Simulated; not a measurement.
# CH₄B₂O: single points with varied inputs, part 2 of 2

Gaussian basis; the settings change from run to run. Earlier steps stand in the parts before.

### 7 PBE-QIDH/aug-pcseg-2

in.yaml

```yaml
crystal:
  periodic: [false, false, false]
  atoms:
    - {symbol: B, position_ang: [-0.540952, 0.624775, -0.609893]}
    - {symbol: C, position_ang: [0.677745, 0.339026, 0.340659]}
    - {symbol: B, position_ang: [-0.121778, -1.008125, 0.212720]}
    - {symbol: O, position_ang: [-0.852872, -0.695233, -0.932415]}
    - {symbol: H, position_ang: [-1.227169, 1.550772, -0.919472]}
    - {symbol: H, position_ang: [0.897508, 0.861811, 1.266413]}
    - {symbol: H, position_ang: [1.578257, 0.258686, -0.277688]}
    - {symbol: H, position_ang: [-0.318539, -1.988810, 0.863677]}
basis:
  gaussian: {orbitals: aug-pcseg-2}
hamiltonian: {xc: {name: PBE-QIDH}}
```

Started as:

```
dft run in.yaml --threads 2 --pin off --events-out ev --progress --plain --max-ram 4352MiB
```

The log of the run, shortened:

```text
Functional definition: PBE-QIDH
  name "PBE-QIDH"
  cite "Brémond, Sancho-García, Pérez-Jiménez & Adamo, J. Chem. Phys. 141, 031101 (2014) doi:10.1063/1.4890314"
  cite "Perdew, Burke & Ernzerhof, Phys. Rev. Lett. 77, 3865 (1996) doi:10.1103/PhysRevLett.77.3865"
[...]
1700 factors; integrals over basis functions are off by at most 1.1e-3 eV
[...]
mean field -4492.44592319 eV, -165.0943425881 hartree, gradient 7.6e-6 eV, S^2 0.000000; 0 other end points of the search recorded, 0 dependent functions left out
4 core orbitals not correlated: weight in the atoms' cores, before any rotation towards them, 1.000 or more for the frozen orbitals, at most 0.000 for the correlated occupied ones
reference -4492.44593863 eV, -165.0943431555 hartree; 10, 10 occupied and 262, 262 virtual orbitals, 1700 factors
second order -18.12923801 eV of doubles, -0.00000000 eV of singles
Total energy: -4498.48901797 eV, -165.3164222250 hartree
```

Wall time 11 s (2 threads of Arm Neoverse V1, shared host); peak memory 0.93 GiB.

### 8 RPBE/6-31++G**

Set apart from the defaults: multiplicity 3, a grid of angular degree 11.

Edit in.yaml of step 7 so:

```diff
@@ -12,3 +12,5 @@
 basis:
-  gaussian: {orbitals: aug-pcseg-2}
-hamiltonian: {xc: {name: PBE-QIDH}}
+  gaussian: {orbitals: "6-31++G**", final_grid: {core_spheres: 5, valence_spheres: 4, degree: 11}}
+magnetization: {spin_polarized: true, initial_magnetization: 2}
+hamiltonian: {xc: {name: RPBE}}
+output: {forces: true}
```

The command is unchanged.

The log of the run, shortened:

```text
Functional definition: RPBE
  name "RPBE"
  cite "Hammer, Hansen & Nørskov, Phys. Rev. B 59, 7413 (1999) doi:10.1103/PhysRevB.59.7413"
  cite "Perdew, Burke & Ernzerhof, Phys. Rev. Lett. 77, 3865 (1996) doi:10.1103/PhysRevLett.77.3865"
[...]
942 factors; their error is unknown
[...]
mean field -4498.32707964 eV, -165.3104711013 hartree, gradient 1.6e-6 eV, S^2 2.002391; 11 other end points of the search recorded, 0 dependent functions left out
[...]
reference -4498.32715359 eV, -165.3104738190 hartree; 15, 13 occupied and 85, 87 virtual orbitals, 942 factors
Total energy: -4498.32715359 eV, -165.3104738190 hartree
Atom 0 at    -0.540952     0.624775    -0.609893 Å, force    -1.203329    -1.848340     1.066719 eV/Å
Atom 1 at     0.677745     0.339026     0.340659 Å, force     3.772206     1.759327     1.570112 eV/Å
Atom 2 at    -0.121778    -1.008125     0.212720 Å, force    -2.011297     1.299113    -0.518885 eV/Å
Atom 3 at    -0.852872    -0.695233    -0.932415 Å, force    -2.364275    -2.427782    -3.614439 eV/Å
Atom 4 at    -1.227169     1.550772    -0.919472 Å, force     0.072377     0.793376     0.194617 eV/Å
Atom 5 at     0.897508     0.861811     1.266413 Å, force     0.095711     0.262322     0.471943 eV/Å
Atom 6 at     1.578257     0.258686    -0.277688 Å, force     1.302944     0.394236     0.118631 eV/Å
Atom 7 at    -0.318539    -1.988810     0.863677 Å, force     0.335662    -0.232252     0.711301 eV/Å
Dipole moment:     0.385232     0.194374     0.189536 e Å
```

It took 9.5 s on 2 threads of Arm Neoverse V1, shared host.

Largest force 4.955 eV/Å, dipole 2.26 D, ⟨S²⟩ 2.002.

### 9 B2GP-PLYP/def2-mTZVP

Set apart from the defaults: atoms shaken by 0.08 Å, high accuracy, the search for lower states set to light.

in.yaml

```yaml
crystal:
  periodic: [false, false, false]
  atoms:
    - {symbol: B, position_ang: [-0.493705, 0.530817, -0.537615]}
    - {symbol: C, position_ang: [0.677872, 0.262876, 0.404601]}
    - {symbol: B, position_ang: [-0.221182, -1.088182, 0.206652]}
    - {symbol: O, position_ang: [-0.561070, -0.609679, -0.992825]}
    - {symbol: H, position_ang: [-1.285556, 1.393718, -1.004373]}
    - {symbol: H, position_ang: [1.033703, 0.787296, 1.340129]}
    - {symbol: H, position_ang: [1.497848, 0.285948, -0.181552]}
    - {symbol: H, position_ang: [-0.227077, -1.912362, 0.882076]}
basis:
  gaussian: {orbitals: def2-mTZVP}
hamiltonian: {xc: {name: B2GP-PLYP}}
accuracy: high
scf: {lower_state_search: light}
output: {forces: true}
```

Launched as before.

The log of the run, shortened:

```text
Functional definition: B2GP-PLYP
  name "B2GP-PLYP"
  cite "Karton, Tarnopolsky, Lamère, Schatz & Martin, J. Phys. Chem. A 112, 12868 (2008) doi:10.1021/jp801805p"
  cite "Becke, Phys. Rev. A 38, 3098 (1988) doi:10.1103/PhysRevA.38.3098"
  cite "Lee, Yang & Parr, Phys. Rev. B 37, 785 (1988) doi:10.1103/PhysRevB.37.785"
[...]
1963 factors; integrals over basis functions are off by at most 3.6e-9 eV
[...]
mean field -4491.12984907 eV, -165.0459777561 hartree, gradient 3.9e-8 eV, S^2 0.000000; 0 other end points of the search recorded, 0 dependent functions left out
4 core orbitals not correlated: weight in the atoms' cores, before any rotation towards them, 1.000 or more for the frozen orbitals, at most 0.000 for the correlated occupied ones
reference -4491.12986851 eV, -165.0459784708 hartree; 10, 10 occupied and 79, 79 virtual orbitals, 1963 factors
second order -15.09777235 eV of doubles, -0.00000000 eV of singles
[...]
Total energy: -4496.56506656 eV, -165.2457183149 hartree
Atom 0 at    -0.493705     0.530817    -0.537615 Å, force    -0.483094     9.932267     1.202945 eV/Å
Atom 1 at     0.677872     0.262876     0.404601 Å, force    -1.492907     1.104104     5.262398 eV/Å
Atom 2 at    -0.221182    -1.088182     0.206652 Å, force     4.581160     3.986264    -0.047265 eV/Å
Atom 3 at    -0.561070    -0.609679    -0.992825 Å, force    -3.870151    -9.725181    -6.129338 eV/Å
Atom 4 at    -1.285556     1.393718    -1.004373 Å, force     0.979419    -0.586814     0.980422 eV/Å
Atom 5 at     1.033703     0.787296     1.340129 Å, force    -1.050584    -0.593438    -0.770681 eV/Å
Atom 6 at     1.497848     0.285948    -0.181552 Å, force     2.616070    -0.600811    -2.336161 eV/Å
Atom 7 at    -0.227077    -1.912362     0.882076 Å, force    -1.279914    -3.516390     1.837680 eV/Å
Dipole moment:     0.035424    -0.123398     0.124954 e Å
```

It took 13 s on 2 threads of Arm Neoverse V1, shared host; peak memory 0.46 GiB.

Largest force 12.130 eV/Å, dipole 0.86 D.

### 10 RPBE/6-31++G**

Options: atoms shaken by 0.08 Å.

in.yaml

```yaml
crystal:
  periodic: [false, false, false]
  atoms:
    - {symbol: B, position_ang: [-0.552634, 0.626477, -0.566171]}
    - {symbol: C, position_ang: [0.726325, 0.325022, 0.386634]}
    - {symbol: B, position_ang: [-0.117401, -0.953286, 0.231644]}
    - {symbol: O, position_ang: [-0.865212, -0.655886, -0.956036]}
    - {symbol: H, position_ang: [-1.160181, 1.600250, -0.958806]}
    - {symbol: H, position_ang: [0.962276, 0.880805, 1.321239]}
    - {symbol: H, position_ang: [1.513642, 0.271335, -0.179843]}
    - {symbol: H, position_ang: [-0.474117, -1.963368, 0.986035]}
basis:
  gaussian: {orbitals: "6-31++G**"}
hamiltonian: {xc: {name: RPBE}}
```

Launched as before.

The log of the run:

```text
Functional definition: RPBE
  name "RPBE"
  cite "Hammer, Hansen & Nørskov, Phys. Rev. B 59, 7413 (1999) doi:10.1103/PhysRevB.59.7413"
  cite "Perdew, Burke & Ernzerhof, Phys. Rev. Lett. 77, 3865 (1996) doi:10.1103/PhysRevLett.77.3865"
  parameter kappa = 0.804
  parameter beta = 0.06672455060314922
  exchange = rpbe_x(kappa = kappa, mu = beta*pi^2/3)
  correlation = pbe_c(beta = beta)
942 factors; their error is unknown
mean field evaluation 1: about -4491.2136 eV, gradient 7.2e1 eV
mean field evaluation 2: about -4467.7133 eV, gradient 1.2e2 eV
mean field evaluation 4: about -4502.5056 eV, gradient 1.5e1 eV
mean field evaluation 8: about -4502.9738 eV, gradient 1.2e-1 eV
mean field evaluation 16: about -4502.9112 eV, gradient 2.9e-4 eV
mean field -4502.91117726 eV, -165.4789335816 hartree, gradient 5.6e-5 eV, S^2 0.000000; 0 other end points of the search recorded, 0 dependent functions left out
reference -4502.91125381 eV, -165.4789363948 hartree; 14, 14 occupied and 86, 86 virtual orbitals, 942 factors
Total energy: -4502.91125381 eV, -165.4789363948 hartree
```

It took 1.2 s on 2 threads of Arm Neoverse V1, shared host.

### 11 The runs in one table

| level | charge | multiplicity | geometry | functions | energy (eV) | time |
| --- | --- | --- | --- | --- | --- | --- |
| B97/def2-TZVPD | 0 | 1 | relaxed, point charge | 187 | -4503.442 | 25 s |
| r2SCAN50/cc-pVTZ | -1 | 2 | scaled | 176 | -4497.959 | 46 s |
| B3LYP5/def2-TZVPP | 0 | 1 | relaxed | 180 | -4504.441 | 13 s |
| CCSD/cc-pVDZ | 0 | 1 | shaken | 76 | -4490.588 | 7 s |
| BLYP/def2-mTZVPP | 0 | 3 | shaken, point charge | 101 | -4497.568 | 20 s |
| PBE-QIDH/aug-pcseg-2 | 0 | 1 | relaxed | 276 | -4498.489 | 11 s |
| RPBE/6-31++G** | 0 | 3 | relaxed | 100 | -4498.327 | 9.5 s |
| B2GP-PLYP/def2-mTZVP | 0 | 1 | shaken | 93 | -4496.565 | 13 s |
| RPBE/6-31++G** | 0 | 1 | shaken | 100 | -4502.911 | 1.2 s |

### 12 Outcome

The summary covers parts 1 to 2.

| quantity | value |
| --- | --- |
| runs | 9 |
| quickest | RPBE/6-31++G**, 1.2 s |
| slowest | r2SCAN50/cc-pVTZ, 46 s |
| spread of total energies, same state and geometry | 6.0 eV |

What this shows: r2SCAN50/cc-pVTZ took 38 times as long as RPBE/6-31++G**. The jobs differ in tasks and options as well as level. The totals spread over 6 eV; they can't be compared across methods or bases. At the PBE0-D4/def2-TZVP geometry and in the same state, runs without warnings or point charges leave forces up to 0.38 eV/Å (B3LYP5/def2-TZVPP), against 12.1 eV/Å where the atoms were moved.
